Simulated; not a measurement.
# Ta5As4: element swaps in one structure, part 2 of 3

The structure type of Ta5As4 is kept and its elements are changed: As → N, Ta → V. Wanted are volume, gap and formation energy of each.

DFT r2SCAN, scalar-relativistic, plane waves, PAW.

### 6 Coarse relaxation (V5N4)

Input file input.yaml:

```yaml
crystal:
  lattice:
    - [-4.200385166, 4.200385166, 1.4730059758]
    - [4.200385166, -4.200385166, 1.4730059758]
    - [4.200385166, 4.200385166, -1.4730059758]
  atoms:
    - { symbol: V, position: [0.0, 0.0, 0.0] }
    - { symbol: V, position: [0.6314819219, 0.3054625934, 0.9369445153] }
    - { symbol: V, position: [0.6945374066, 0.6314819219, 0.3260193285] }
    - { symbol: V, position: [0.3685180781, 0.6945374066, 0.0630554847] }
    - { symbol: V, position: [0.3054625934, 0.3685180781, 0.6739806715] }
    - { symbol: "N", position: [0.71734584, 0.052508189, 0.769854029] }
    - { symbol: "N", position: [0.947491811, 0.71734584, 0.664837651] }
    - { symbol: "N", position: [0.28265416, 0.947491811, 0.230145971] }
    - { symbol: "N", position: [0.052508189, 0.28265416, 0.335162349] }
basis:
  ecutwfc: 500
kpoints:
  mp_grid: { grid: [8, 8, 8] }
hamiltonian:
  xc: r2scan
scf:
  occupations: { method: gaussian, width: 0.1 }
output:
  forces: true
  stress: true
  eigenvalues: true
relax:
  adjacent_minimum: "off"
  f_tol: 0.05
  max_steps: 60
  cell: { stress_tol: 0.5 }
```

Launch:

```
> dft run input.yaml --threads 2 --pin off --max-ram 5120MiB --backend cpu --events-out ev --progress --plain --runs-dir out
```

Output:

```text
Warning: RAYON_NUM_THREADS=2 ignored (pool sized by the plan → 2); use --threads N
basis.fft_grid_basis auto: the FFT boxes are laid along the combinations [[1, 1, 0], [0, 1, 0], [0, 0, 1]] of the cell's own vectors, 2.946, 6.120 and 6.120 Å long. The dense box has 24×45×45 points. Along the cell's own vectors, as sized, it would have 45×45×45, 1.88 times as many. Of the 8 symmetry operations that the crystal satisfies within crystal.symmetry.tolerance (time reversal apart; of a slab, those that keep its plane) the dense box along the cell's own vectors carries 8, and the one as laid loses 6 of those. basis.fft_grid_basis: typed keeps the cell's own vectors: state it where this run's energies or levels are differenced outside the engine with another run's, or held beside a run that keeps those vectors.
Engine: dft, x86_64-unknown-linux-gnu
Pseudopotentials: kind: paw
Pseudopotential: V, paw, valence charge 13, recommended cutoff 500 eV (meta_gga), V.paw
Pseudopotential: N, paw, valence charge 5, recommended cutoff 500 eV (meta_gga), N.paw
Functional definition: r2SCAN
  parameter k0 = 0.174
  parameter k1 = 0.065
  parameter a1 = 4.9479
  exchange = r2scan_x(k0 = k0, k1 = k1, a1 = a1)
  correlation = r2scan_c
Crystal: 9 atoms, lattice volume = 103.954 Å³
Basis set: ecut = 500 eV, 2697 PW (Γ), FFT grids on a1+a2, a2, a3, exchange–correlation on 96×180×180 points (64 copies of the dense FFT grid, shifted against one another)
Bands: 52, of which v1, the nominal top of the filled ones, is band 43 counted from 1 (42 counted from 0)
Symmetry: 8 space group operations
Space group: I4/m (ITA 87), of the structure as read, at distance tolerance 4.7e-5 Å
k-points: 78 of 512
Non-local potential: V, projectors of the file, l = 0: 3, l = 1: 2, l = 2: 3, l = 3: 1
Non-local potential: N, projectors of the file, l = 0: 2, l = 1: 2, l = 2: 1
PAW form: soft (Blöchl's): semilocal exchange-correlation on the pseudo side does not see the compensation charge
PAW frozen core: V, regenerated for the run's functional (the file was generated under x = pbe(κ = 0.804, μ = 0.2195149727645171), c = pbe(β = 0.06672455060314922))
PAW frozen core: N, regenerated for the run's functional (the file was generated under x = pbe(κ = 0.804, μ = 0.2195149727645171), c = pbe(β = 0.06672455060314922))
PAW one-centre angular grid: V, 590 points (default); XC on 160 Gauss nodes
PAW one-centre angular grid: N, 302 points (default); XC on 160 Gauss nodes
Initial density: superposition of atomic densities (neutral atoms: chi_scale 0, normalization atom), corrected by the library's trained network
Initial wavefunctions: pseudopotential atomic-orbital guess
Functional: x = r2scan, c = r2scan; τ floored in thin density (d = 2e-4 eV/Å³)
SCF iter   1: F=—  HF=-16126.740834 eV  |F-HF|=—  |Δ(HF+E_count)|=         —  Δρ=2.65e-2  dr2=9.36e-1  dr2_τ=2.97e-1  ethr=1.77e-3  ⟨swp⟩=5.4  Hψ=14845  notcnv=0
preconditioner: auto → LDOS  [metal: Δε(μ)=0.006 eV  Ē_g=6.657 eV  σ=0.100 eV  W_gap=0.03  n_scr=28 (ndim 8)  ℏωp=24.4 eV  f_vac=0.046  D(μ)=3.36/eV (n_scr^D=28)  β→1.0]
SCF iter   2: F=—  HF=-16127.166552 eV  |F-HF|=—  |Δ(HF+E_count)|=   4.26e-1  Δρ=4.11e-2  dr2=2.18e0  dr2_τ=1.69e-1  ethr=1.10e-3  ⟨swp⟩=3.4  Hψ=8697  notcnv=0  defer=235  recentre
SCF iter   3: F=—  HF=-16126.903140 eV  |F-HF|=—  |Δ(HF+E_count)|=   2.63e-1  Δρ=7.91e-3  dr2=8.70e-2  dr2_τ=2.11e-3  ethr=1.10e-3  ⟨swp⟩=3.3  Hψ=6976  notcnv=0  defer=235
SCF iter   4: F=—  HF=-16126.895371 eV  |F-HF|=—  |Δ(HF+E_count)|=   7.77e-3  Δρ=2.08e-3  dr2=4.99e-3  dr2_τ=3.97e-4  ethr=1.02e-4  ⟨swp⟩=2.0  Hψ=5661  notcnv=0  defer=240
SCF iter   5: F=—  HF=-16126.894794 eV  |F-HF|=—  |Δ(HF+E_count)|=   5.76e-4  Δρ=6.64e-4  dr2=8.14e-4  dr2_τ=4.30e-5  ethr=5.87e-6  ⟨swp⟩=2.0  Hψ=5396  notcnv=0  defer=240
SCF iter   6: F=—  HF=-16126.894719 eV  |F-HF|=—  |Δ(HF+E_count)|=   7.51e-5  Δρ=3.23e-4  dr2=1.40e-4  dr2_τ=4.69e-6  ethr=9.58e-7  ⟨swp⟩=2.0  Hψ=4997  notcnv=0  defer=240
SCF iter   7: F=—  HF=-16126.894714 eV  |F-HF|=—  |Δ(HF+E_count)|=   5.30e-6  Δρ=5.44e-5  dr2=1.32e-6  dr2_τ=1.28e-7  ethr=1.65e-7  ⟨swp⟩=2.0  Hψ=5227  notcnv=0  defer=240
SCF iter   8: F=—  HF=-16126.894720 eV  |F-HF|=—  |Δ(HF+E_count)|=   6.40e-6  Δρ=1.53e-5  dr2=5.24e-7  dr2_τ=1.68e-8  ethr=1.55e-9  ⟨swp⟩=2.8  Hψ=7227  notcnv=0  defer=240
SCF iter   9: F=-16126.894720 eV  HF=-16126.894720 eV  |F-HF|=1.26e-8  |Δ(HF+E_count)|=   3.93e-8  Δρ=4.82e-6  dr2=2.14e-8  dr2_τ=1.12e-9  ethr=1.18e-10  ⟨swp⟩=11.6  Hψ=19006  notcnv=0
SCF 1 converged in 9 iterations: F = -16126.894720 eV  dr2 = 2.14e-8
relax step   1: F+E_penalty+E_count = -16126.89472033 eV  Δ(F+E_penalty+E_count) = +0.000e0 eV  max|allowed force component| = 4.249e0 eV/Å  Δτ_max = 0.0000 Å  P = -30.297 GPa  Ω = 103.954 Å³  (9 SCF iters, dr2 threshold 1.00e-7 eV, accepted)
Crystal: 9 atoms, lattice volume = 97.689 Å³
Basis set: ecut = 500 eV, 2457 PW (Γ), FFT grids on a1+a2, a2, a3, exchange–correlation on 96×180×180 points (64 copies of the dense FFT grid, shifted against one another)
Initial density: handed on by an earlier stage of this run
Initial wavefunctions: those handed on with the density
iter 1 solved again at ethr=2.50e-3 eV; its pass at ethr=3.10e-3 eV (dr2=2.12e0 eV) is discarded
SCF iter   1: F=—  HF=-16129.851119 eV  |F-HF|=—  |Δ(HF+E_count)|=         —  Δρ=4.24e-2  dr2=2.13e0  dr2_τ=5.10e0  ethr=2.50e-3  ⟨swp⟩=1.0  Hψ=23558  notcnv=0
preconditioner: auto → LDOS  [metal: Δε(μ)=0.013 eV  Ē_g=7.251 eV  σ=0.100 eV  W_gap=0.07  n_scr=28 (ndim 8)  ℏωp=25.2 eV  f_vac=0.061  D(μ)=4.86/eV (n_scr^D=44)  β→1.0]
SCF iter   2: F=—  HF=-16131.113962 eV  |F-HF|=—  |Δ(HF+E_count)|=    1.26e0  Δρ=2.32e-2  dr2=5.60e-1  dr2_τ=1.23e-1  ethr=2.50e-3  ⟨swp⟩=3.6  Hψ=7109  notcnv=0
SCF iter   3: F=—  HF=-16131.028245 eV  |F-HF|=—  |Δ(HF+E_count)|=   8.57e-2  Δρ=3.43e-3  dr2=1.54e-2  dr2_τ=7.63e-4  ethr=6.59e-4  ⟨swp⟩=2.1  Hψ=6747  notcnv=0  defer=234
SCF iter   4: F=—  HF=-16131.029137 eV  |F-HF|=—  |Δ(HF+E_count)|=   8.93e-4  Δρ=1.25e-3  dr2=1.85e-3  dr2_τ=1.13e-4  ethr=1.81e-5  ⟨swp⟩=2.2  Hψ=5648  notcnv=0  defer=234
SCF iter   5: F=—  HF=-16131.028984 eV  |F-HF|=—  |Δ(HF+E_count)|=   1.53e-4  Δρ=2.94e-4  dr2=9.72e-5  dr2_τ=1.35e-5  ethr=2.18e-6  ⟨swp⟩=2.4  Hψ=5495  notcnv=0  defer=234
SCF iter   6: F=—  HF=-16131.028989 eV  |F-HF|=—  |Δ(HF+E_count)|=   4.26e-6  Δρ=6.16e-5  dr2=1.58e-6  dr2_τ=2.76e-7  ethr=1.14e-7  ⟨swp⟩=2.2  Hψ=5572  notcnv=0  defer=233
SCF iter   7: F=-16131.028989 eV  HF=-16131.028989 eV  |F-HF|=5.77e-7  |Δ(HF+E_count)|=   8.55e-7  Δρ=3.04e-5  dr2=8.12e-7  dr2_τ=5.05e-8  ethr=1.06e-9  ⟨swp⟩=13.0  Hψ=19750  notcnv=0
SCF 2 converged in 7 iterations: F = -16131.028989 eV  dr2 = 8.12e-7
relax step   2: F+E_penalty+E_count = -16131.02898887 eV  Δ(F+E_penalty+E_count) = -4.134e0 eV  max|allowed force component| = 2.085e0 eV/Å  Δτ_max = 0.1949 Å  P = -17.283 GPa  Ω = 97.689 Å³  energy of the carried Pulay correction = +2.992e-3 eV  (7 SCF iters, dr2 threshold 9.00e-7 eV, accepted)
Crystal: 9 atoms, lattice volume = 90.604 Å³
Basis set: ecut = 500 eV, 2329 PW (Γ), FFT grids on a1+a2, a2, a3, exchange–correlation on 96×180×180 points (64 copies of the dense FFT grid, shifted against one another)
iter 1 solved again at ethr=6.98e-4 eV; its pass at ethr=3.10e-3 eV (dr2=5.93e-1 eV) is discarded
SCF iter   1: F=—  HF=-16130.796630 eV  |F-HF|=—  |Δ(HF+E_count)|=         —  Δρ=2.83e-2  dr2=5.97e-1  dr2_τ=5.08e0  ethr=6.98e-4  ⟨swp⟩=1.2  Hψ=23667  notcnv=0
preconditioner: auto → LDOS  [metal: Δε(μ)=0.008 eV  Ē_g=7.889 eV  σ=0.100 eV  W_gap=0.05  n_scr=28 (ndim 8)  ℏωp=26.2 eV  f_vac=0.068  D(μ)=5.17/eV (n_scr^D=48)  β→1.0]
SCF iter   2: F=—  HF=-16132.286202 eV  |F-HF|=—  |Δ(HF+E_count)|=    1.49e0  Δρ=1.53e-2  dr2=1.94e-1  dr2_τ=4.22e-2  ethr=6.98e-4  ⟨swp⟩=3.2  Hψ=9089  notcnv=0
SCF iter   3: F=—  HF=-16132.251579 eV  |F-HF|=—  |Δ(HF+E_count)|=   3.46e-2  Δρ=3.09e-3  dr2=8.68e-3  dr2_τ=9.24e-4  ethr=2.28e-4  ⟨swp⟩=2.0  Hψ=6953  notcnv=0  defer=196
SCF iter   4: F=—  HF=-16132.251319 eV  |F-HF|=—  |Δ(HF+E_count)|=   2.59e-4  Δρ=8.72e-4  dr2=5.68e-4  dr2_τ=4.00e-5  ethr=1.02e-5  ⟨swp⟩=2.6  Hψ=7132  notcnv=0  defer=196
SCF iter   5: F=—  HF=-16132.251288 eV  |F-HF|=—  |Δ(HF+E_count)|=   3.14e-5  Δρ=2.98e-4  dr2=5.94e-5  dr2_τ=6.18e-6  ethr=6.68e-7  ⟨swp⟩=2.4  Hψ=6906  notcnv=0  defer=196
SCF iter   6: F=—  HF=-16132.251273 eV  |F-HF|=—  |Δ(HF+E_count)|=   1.49e-5  Δρ=8.04e-5  dr2=5.02e-6  dr2_τ=3.73e-7  ethr=6.99e-8  ⟨swp⟩=2.7  Hψ=7017  notcnv=0  defer=196
SCF iter   7: F=-16132.251274 eV  HF=-16132.251274 eV  |F-HF|=1.93e-7  |Δ(HF+E_count)|=   6.15e-7  Δρ=2.55e-5  dr2=2.04e-7  dr2_τ=3.69e-8  ethr=1.06e-9  ⟨swp⟩=11.9  Hψ=19174  notcnv=0
SCF 3 converged in 7 iterations: F = -16132.251274 eV  dr2 = 2.04e-7
relax step   3: F+E_penalty+E_count = -16132.25127395 eV  Δ(F+E_penalty+E_count) = -1.222e0 eV  max|allowed force component| = 7.703e-1 eV/Å  Δτ_max = 0.1955 Å  P = +8.956 GPa  Ω = 90.604 Å³  energy of the carried Pulay correction = +6.609e-3 eV  (7 SCF iters, dr2 threshold 9.00e-7 eV, accepted)
[... 12 lines left out ...]
relax step   4: F+E_penalty+E_count = -16132.54436348 eV  Δ(F+E_penalty+E_count) = -2.931e-1 eV  max|allowed force component| = 6.787e-1 eV/Å  Δτ_max = 0.0526 Å  P = +1.833 GPa  Ω = 92.233 Å³  energy of the carried Pulay correction = +5.754e-3 eV  (7 SCF iters, dr2 threshold 9.00e-7 eV, accepted)
[... 13 lines left out ...]
relax step   5: F+E_penalty+E_count = -16132.60318075 eV  Δ(F+E_penalty+E_count) = -5.882e-2 eV  max|allowed force component| = 7.631e-1 eV/Å  Δτ_max = 0.1630 Å  P = -3.542 GPa  Ω = 93.617 Å³  energy of the carried Pulay correction = +5.039e-3 eV  (8 SCF iters, dr2 threshold 9.00e-7 eV, accepted)
[... 11 lines left out ...]
relax step   6: F+E_penalty+E_count = -16132.72997185 eV  Δ(F+E_penalty+E_count) = -1.268e-1 eV  max|allowed force component| = 1.225e-1 eV/Å  Δτ_max = 0.0739 Å  P = -0.847 GPa  Ω = 92.800 Å³  energy of the carried Pulay correction = +5.460e-3 eV  (7 SCF iters, dr2 threshold 9.00e-7 eV, accepted)
[... 10 lines left out ...]
relax step   7: F+E_penalty+E_count = -16132.73463175 eV  Δ(F+E_penalty+E_count) = -4.660e-3 eV  max|allowed force component| = 5.565e-2 eV/Å  Δτ_max = 0.0182 Å  P = +0.647 GPa  Ω = 92.167 Å³  energy of the carried Pulay correction = +5.789e-3 eV  (6 SCF iters, dr2 threshold 9.00e-7 eV, accepted)
[... 9 lines left out ...]
relax step   8: F+E_penalty+E_count = -16132.73532128 eV  Δ(F+E_penalty+E_count) = -6.895e-4 eV  max|allowed force component| = 3.500e-2 eV/Å  Δτ_max = 0.0063 Å  P = -0.150 GPa  Ω = 92.372 Å³  energy of the carried Pulay correction = +5.682e-3 eV  (5 SCF iters, dr2 threshold 9.00e-7 eV, accepted)
Initial wavefunctions: pseudopotential atomic-orbital guess (no wavefunctions were taken with the density)
iter 1 solved again at ethr=4.95e-7 eV; its pass at ethr=3.10e-3 eV (dr2=4.21e-4 eV) is discarded
SCF iter   1: F=—  HF=-16132.729557 eV  |F-HF|=—  |Δ(HF+E_count)|=         —  Δρ=2.89e-4  dr2=9.37e-6  dr2_τ=4.77e-5  ethr=4.95e-7  ⟨swp⟩=4.0  Hψ=25472  notcnv=0
preconditioner: auto → LDOS  [metal: Δε(μ)=0.010 eV  Ē_g=7.703 eV  σ=0.100 eV  W_gap=0.06  n_scr=28 (ndim 8)  ℏωp=25.9 eV  f_vac=0.063  D(μ)=6.91/eV (n_scr^D=84)  β→1.0]
SCF iter   2: F=—  HF=-16132.729585 eV  |F-HF|=—  |Δ(HF+E_count)|=   2.74e-5  Δρ=9.27e-5  dr2=8.24e-6  dr2_τ=3.00e-7  ethr=1.10e-8  ⟨swp⟩=2.1  Hψ=7025  notcnv=0
SCF iter   3: F=—  HF=-16132.729583 eV  |F-HF|=—  |Δ(HF+E_count)|=   1.95e-6  Δρ=4.97e-5  dr2=2.20e-6  dr2_τ=2.75e-7  ethr=9.70e-9  ⟨swp⟩=2.3  Hψ=7089  notcnv=0
SCF iter   4: F=—  HF=-16132.729583 eV  |F-HF|=—  |Δ(HF+E_count)|=   1.45e-7  Δρ=1.41e-5  dr2=1.40e-7  dr2_τ=6.79e-9  ethr=2.58e-9  ⟨swp⟩=2.1  Hψ=4691  notcnv=0
SCF iter   5: F=-16132.729583 eV  HF=-16132.729583 eV  |F-HF|=4.87e-9  |Δ(HF+E_count)|=   2.83e-8  Δρ=3.13e-6  dr2=8.04e-9  dr2_τ=5.09e-10  ethr=1.06e-11  ⟨swp⟩=5.8  Hψ=18680  notcnv=0
SCF 9 converged in 5 iterations: F = -16132.729583 eV  dr2 = 8.04e-9
relax step   9: F+E_penalty+E_count = -16132.72958253 eV  Δ(F+E_penalty+E_count) = +5.739e-3 eV  max|allowed force component| = 3.492e-2 eV/Å  Δτ_max = 0.0000 Å  P = -0.152 GPa  Ω = 92.372 Å³  stress off target by 2.59e-1 GPa  SCF on the basis re-selected at this cell (its energy is not comparable with the rows above)  (5 SCF iters)
basis re-selected at this cell: Δ(F+E_penalty+E_count) = +5.739e-3 eV, ΔP = -0.001 GPa vs the last step (what re-selecting the basis moved, of the pressure what is left beyond the Pulay correction that the steps carried, after the strain that the cell walked since its last selection, with what the two solves' SCF thresholds leave and, on support functions, any second-order correction that the steps lacked; it is no measure of the basis error at this ecutwfc). This SCF's stress stands 2.59e-1 GPa from its target on what of the cell is left free (relax.cell.stress_tol is 5.00e-1 GPa) and its largest allowed force component is 3.49e-2 eV/Å (relax.f_tol is 5.00e-2 eV/Å): within both
SCF converged after 5 iterations
Free energy (F): -16132.729583 eV
Harris-Foulkes:  -16132.729583 eV  (|F-HF|=4.87e-9)
Internal energy: -16132.695044 eV  (E = F + TS)
E sigma→0 (E₀):  -16132.712313 eV
Entropy (-TS):   -0.034539 eV (-3.838 meV/atom)
Fermi energy:    15.926074 eV
--- Per-component energies (eV) ---
  E_band       = -822.308799
  E_kinetic    = 2220.537795
  E_local      = -6935.237458  (includes V_loc(G=0)·N_el)
  E_nonlocal   = -49.088295
  E_hartree    = 3116.022110
  E_xc         = -876.792679
  E_vxc        = -1266.751220  (∫ρ·V_xc dr)
  E_paw        = -6123.843303  (= ΣΔE_a)
  E_vpaw       = -1104.939173  (= ΣTr[D̂ρ^β])
  E_aug_tail   = 0.000941  (compensation charges beyond the density's cutoff)
  E_vtau       = 81.125832  (kinetic-family band-sum trace: ∫τ·v_τ [+ j·A + Jᵃ·Aᵃ] dr)
  E_ewald      = -7482.846992
  E_core_change = -1.447163  (= ΣΔE_core)
  E_smearing   = -0.034539  (= −TS)
  E_closure    = -0.000000  (closes the sum)
  Σ components = -16132.729583   (vs F -16132.729583, Δ=0.00e0)
--- Forces (eV/Å), atoms counted from 1 ---
  atom   1  V      0.00000000     0.00000000     0.00000000
  atom   2  V      0.03492455    -0.01136653    -0.00000000
  atom   3  V     -0.01136653    -0.03492455     0.00000000
  atom   4  V     -0.03492455     0.01136653    -0.00000000
  atom   5  V      0.01136653     0.03492455     0.00000000
  atom   6  N      0.01149733    -0.01774748    -0.00000000
  atom   7  N     -0.01774748    -0.01149733     0.00000000
  atom   8  N     -0.01149733     0.01774748     0.00000000
  atom   9  N      0.01774748     0.01149733     0.00000000
  max |Σ_I F_I| component: 4.34e-18 eV/Å
--- Stress (GPa, compression-positive) ---
       -0.258675      -0.000001       0.000000
        0.000001      -0.258675       0.000000
        0.000000       0.000000       0.062095
  P = ⅓ Tr σ = -0.1518 GPa (-1.518 kbar)
--- Band table (eV; the first three rows and the last of 78) ---
  k-point 0: bands = ["-51.7673", "-51.6956", "-51.6687", "-51.6687", "-50.8767", "-24.7268", "-24.7268", "-24.7126", "-24.5952", "-24.4003", "-24.3866", "-24.3826", "-24.3826", "-24.3220", "-24.3220", "-24.3058", "-24.2876", "-23.5722", "-23.5722", "-23.3525", "-2.1748", "-0.7276", "-0.7276", "-0.6167", "7.5184", "9.2413", "9.4936", "9.4936", "9.9845", "10.7520", "10.7520", "10.9745", "11.1658", "11.1658", "11.2350", "11.3765", "12.0238", "14.5330", "14.7983", "14.7983", "14.9361", "14.9361", "15.2188", "16.3898", "16.5604", "16.7543", "16.8578", "16.9688", "17.1275", "17.6284", "17.6284", "18.1238"]
  k-point 1: bands = ["-51.7655", "-51.6981", "-51.6687", "-51.6682", "-50.8766", "-24.7611", "-24.7236", "-24.6797", "-24.5876", "-24.4156", "-24.3895", "-24.3827", "-24.3659", "-24.3400", "-24.3228", "-24.2906", "-24.2887", "-23.5752", "-23.5722", "-23.3530", "-2.1353", "-0.8098", "-0.7195", "-0.5911", "7.5732", "9.1081", "9.3553", "9.5904", "10.0005", "10.6264", "10.8242", "11.0659", "11.1107", "11.1560", "11.3396", "11.4762", "12.0942", "14.4740", "14.7691", "14.8637", "14.8757", "14.8803", "15.2839", "16.4025", "16.5444", "16.7294", "16.8052", "16.9535", "17.0534", "17.6441", "17.7035", "17.8694"]
  k-point 2: bands = ["-51.7603", "-51.7046", "-51.6687", "-51.6672", "-50.8762", "-24.7929", "-24.7143", "-24.6622", "-24.5569", "-24.4330", "-24.4003", "-24.3827", "-24.3612", "-24.3438", "-24.3246", "-24.2922", "-24.2761", "-23.5826", "-23.5723", "-23.3540", "-2.0250", "-0.9767", "-0.6965", "-0.5784", "7.7126", "8.9161", "9.0937", "9.6682", "10.0485", "10.4772", "10.9552", "10.9761", "11.0078", "11.4572", "11.5152", "11.6085", "12.2410", "14.2586", "14.6965", "14.7550", "14.8126", "15.0970", "15.4035", "16.3479", "16.4386", "16.5793", "16.7138", "16.9294", "17.0259", "17.6385", "17.6767", "17.7033"]
  k-point 77: bands = ["-51.7189", "-51.7162", "-51.7162", "-51.6509", "-50.8748", "-24.7890", "-24.7890", "-24.5089", "-24.4958", "-24.4763", "-24.4684", "-24.4684", "-24.3571", "-24.3069", "-24.3069", "-24.2706", "-24.2706", "-23.5933", "-23.5933", "-23.3584", "-1.3252", "-1.1483", "-1.1483", "-0.7394", "8.1007", "8.2123", "9.3165", "9.3165", "9.6295", "10.6399", "11.1596", "11.1596", "11.2381", "11.2381", "11.6273", "12.6547", "12.9294", "14.2919", "14.4666", "14.4666", "14.7100", "15.3429", "15.7167", "15.7167", "15.9410", "15.9410", "16.3760", "16.4939", "16.6416", "16.9843", "17.7866", "18.1872"]
--- Relaxed structure (8 steps of the walk, 8 accepted, 1 SCFs on fresh bases) ---
  F+E_penalty+E_count = -16132.72958253 eV   max|allowed force component| = 3.492e-2 eV/Å   (the final SCF, on the basis selected at the relaxed cell)
  cell:  # Å, volume = 92.3716 Å³
    - [-4.013123327019341, 4.013123327019341, 1.4338824228628624]
    - [4.013123327019341, -4.013123327019341, 1.4338824228628624]
    - [4.013123327019341, 4.013123327019341, -1.4338824228628624]
  atoms:
    - { symbol: V, position: [6.539032481741562e-19, 1.0052328442326397e-18, 1.659136092406796e-18] }
    - { symbol: V, position: [0.6060223787155744, 0.2757366605636666, 0.8817590392792412] }
    - { symbol: V, position: [0.7242633394363334, 0.6060223787155746, 0.330285718151908] }
    - { symbol: V, position: [0.3939776212844255, 0.7242633394363334, 0.11824096072075885] }
    - { symbol: V, position: [0.2757366605636665, 0.3939776212844255, 0.669714281848092] }
    - { symbol: N, position: [0.7594160733449353, 0.08520404580108572, 0.8446201191460211] }
    - { symbol: N, position: [0.9147959541989142, 0.7594160733449353, 0.6742120275438497] }
    - { symbol: N, position: [0.24058392665506462, 0.9147959541989144, 0.1553798808539789] }
    - { symbol: N, position: [0.08520404580108573, 0.24058392665506456, 0.3257879724561503] }
```

It took 5.4 min on 2 threads of Oxide Virtual Turin-like (Zen 5), shared host; peak memory 0.89 GiB.

The steps of the relaxation:

```
step  energy from step 1 (eV/cell)  largest force component (eV/Å)  pressure (GPa)  volume (Å³)
   1                        0.0000                          4.2488          -30.30       103.95
   2                       -4.1343                          2.0852          -17.28        97.69
   3                       -5.3566                          0.7703            8.96        90.60
   4                       -5.6496                          0.6787            1.83        92.23
   5                       -5.7085                          0.7631           -3.54        93.62
   6                       -5.8353                          0.1225           -0.85        92.80
   7                       -5.8399                          0.0556            0.65        92.17
   8                       -5.8406                          0.0350           -0.15        92.37
   9                       -5.8349                          0.0349           -0.15        92.37
```

Step 1 is the start. Step 9 repeats the geometry before it on a plane-wave basis chosen anew for that cell, so its energy need not be comparable with the rows above.

Lengths and angles in the start's conventional setting:

|  | before | after | change |
| --- | --- | --- | --- |
| a (Å) | 8.401 | 8.026 | -4.5 % |
| b (Å) | 8.401 | 8.026 | -4.5 % |
| c (Å) | 2.946 | 2.868 | -2.7 % |
| volume (Å³/atom) | 11.55 | 10.26 | -11.1 % |
| shortest distance (Å) | 2.244 | 1.963 | -12.5 % |
| space group (0.01 Å) | I4/m | I4/m | same |

The run keeps the 8 symmetry operations of the start, so it could not have lowered the symmetry.

(Continued in part 3 of 3.)
